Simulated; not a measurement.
# YGe2: one candidate structure, part 2 of 2

Aim: relax YGe2 from this start, structure listed in a database for this formula (I4_1/amd, No. 141), and see where it ends.

DFT PBE, scalar-relativistic, plane waves, PAW. Earlier steps stand in the parts before.

## Step 4: Changing settings: mp_grid.grid [7, 7, 7], xc revpbe

Contents of input.yaml:

```yaml
crystal:
  lattice:
    - [-1.9911517576, 1.9911517576, 8.345900508]
    - [1.9911517576, -1.9911517576, 8.345900508]
    - [1.9911517576, 1.9911517576, -8.345900508]
  atoms:
    - { symbol: "Y", position: [0.5, 0.5, 0.0] }
    - { symbol: "Y", position: [0.25, 0.75, 0.5] }
    - { symbol: Ge, position: [0.827837076, 0.327837076, 0.5] }
    - { symbol: Ge, position: [0.077837076, 0.077837076, 0.0] }
    - { symbol: Ge, position: [0.672162924, 0.172162924, 0.5] }
    - { symbol: Ge, position: [0.922162924, 0.922162924, 0.0] }
basis:
  ecutwfc: 420
kpoints:
  mp_grid: { grid: [7, 7, 7] }
hamiltonian:
  xc: revpbe
scf:
  occupations: { method: gaussian, width: 0.1 }
output:
  forces: true
  eigenvalues: true
  stress: true
```

On the command line:

```bash
$ dft run input.yaml --threads 1 --pin off --max-ram 2560MiB --backend cpu --events-out ev --progress --plain --runs-dir out
```

What it wrote, cut to the lines that bear on the results:

```text
Warning: RAYON_NUM_THREADS=1 ignored (pool sized by the plan → 1); use --threads N
[...]
Pseudopotentials: kind: paw
Pseudopotential: Y, paw, valence charge 11, recommended cutoff 420 eV (normal), Y.paw
Pseudopotential: Ge, paw, valence charge 14, recommended cutoff 420 eV (normal), Ge.paw
Functional definition: revPBE
[...]
Crystal: 6 atoms, lattice volume = 132.355 Å³
Basis set: ecut = 420 eV, 2599 PW (Γ), FFT grids on a1+a3, a2+a3, a3, exchange–correlation on 54×54×120 points (8 copies of the dense FFT grid, shifted against one another)
Bands: 47, of which v1, the nominal top of the filled ones, is band 39 counted from 1 (38 counted from 0)
Symmetry: 16 space group operations
Space group: I41/amd (ITA 141), of the structure as read, at distance tolerance 5.1e-5 Å
k-points: 40 of 343
[...]
SCF iter   1: F=—  HF=-24906.357015 eV  |F-HF|=—  |Δ(HF+E_count)|=         —  Δρ=2.80e-3  dr2=1.08e-2  ethr=1.77e-3  ⟨swp⟩=6.1  Hψ=7211  notcnv=0
[...]
SCF iter   7: F=-24906.354865 eV  HF=-24906.354865 eV  |F-HF|=6.41e-9  |Δ(HF+E_count)|=   3.33e-9  Δρ=4.16e-6  dr2=4.35e-8  ethr=1.28e-10  ⟨swp⟩=8.0  Hψ=6725  notcnv=0
[...]
SCF converged after 7 iterations
Free energy (F): -24906.354865 eV
[...]
E sigma→0 (E₀):  -24906.348489 eV
Entropy (-TS):   -0.012752 eV (-2.125 meV/atom)
Fermi energy:    11.291625 eV
[...]
--- Forces (eV/Å), atoms counted from 1 ---
  atom   1  Y     -0.00000000    -0.00000000     0.00000000
  atom   2  Y      0.00000000     0.00000000     0.00000000
  atom   3  Ge    -0.00000000     0.00000000    -0.02716537
  atom   4  Ge    -0.00000000     0.00000000    -0.02716537
  atom   5  Ge     0.00000000     0.00000000     0.02716537
  atom   6  Ge    -0.00000000    -0.00000000     0.02716537
[...]
--- Stress (GPa, compression-positive) ---
        1.239680       0.000000       0.000000
        0.000000       1.239680       0.000000
        0.000000      -0.000000       1.719989
  P = ⅓ Tr σ = 1.3998 GPa (13.998 kbar)
--- Band table (eV; the first three rows and the last of 40) ---
[...]
```

Wall time 11 s (1 thread of Arm Neoverse V2, shared host); peak memory 0.47 GiB.

| run | ending | energy change | pressure (GPa) | gap (eV) | force (eV/Å) | cycles | time |
| --- | --- | --- | --- | --- | --- | --- | --- |
| step 3 | converged | - | 0.0 | 0.00 | 0.00 | - | 5.1 min |
| variant | converged | not comparable | 1.4 | 0.00 | 0.03 | 7 | 11 s |

Total energies don't compare across a change of functional; the pressure goes from 0.0 to 1.4 GPa and the largest force goes from 0.00 to 0.03 eV/Å. The k-point mesh changed too.

## Step 5: Results

This closing draws on all 2 parts. Changes of volume or cell count from the first structure of part 1.

Formation energies count from the elements, computed with the same settings in runs not shown here.

| quantity | value |
| --- | --- |
| cell (conventional) | a = 3.982 Å, b = 3.982 Å, c = 16.692 Å, α = 90.00°, β = 90.00°, γ = 90.00° |
| space group | I4_1/amd (No. 141) |
| volume | 22.06 Å³/atom |
| gap on the mesh | none (metal) |
| formation energy from the elements | -0.538 eV/atom |

What this shows: The space group stayed I4_1/amd, and from the first guess the volume went from 22.15 to 22.06 Å³/atom. With -0.54 eV/atom it lies under the elements, which doesn't yet make it stable against other compounds of them.
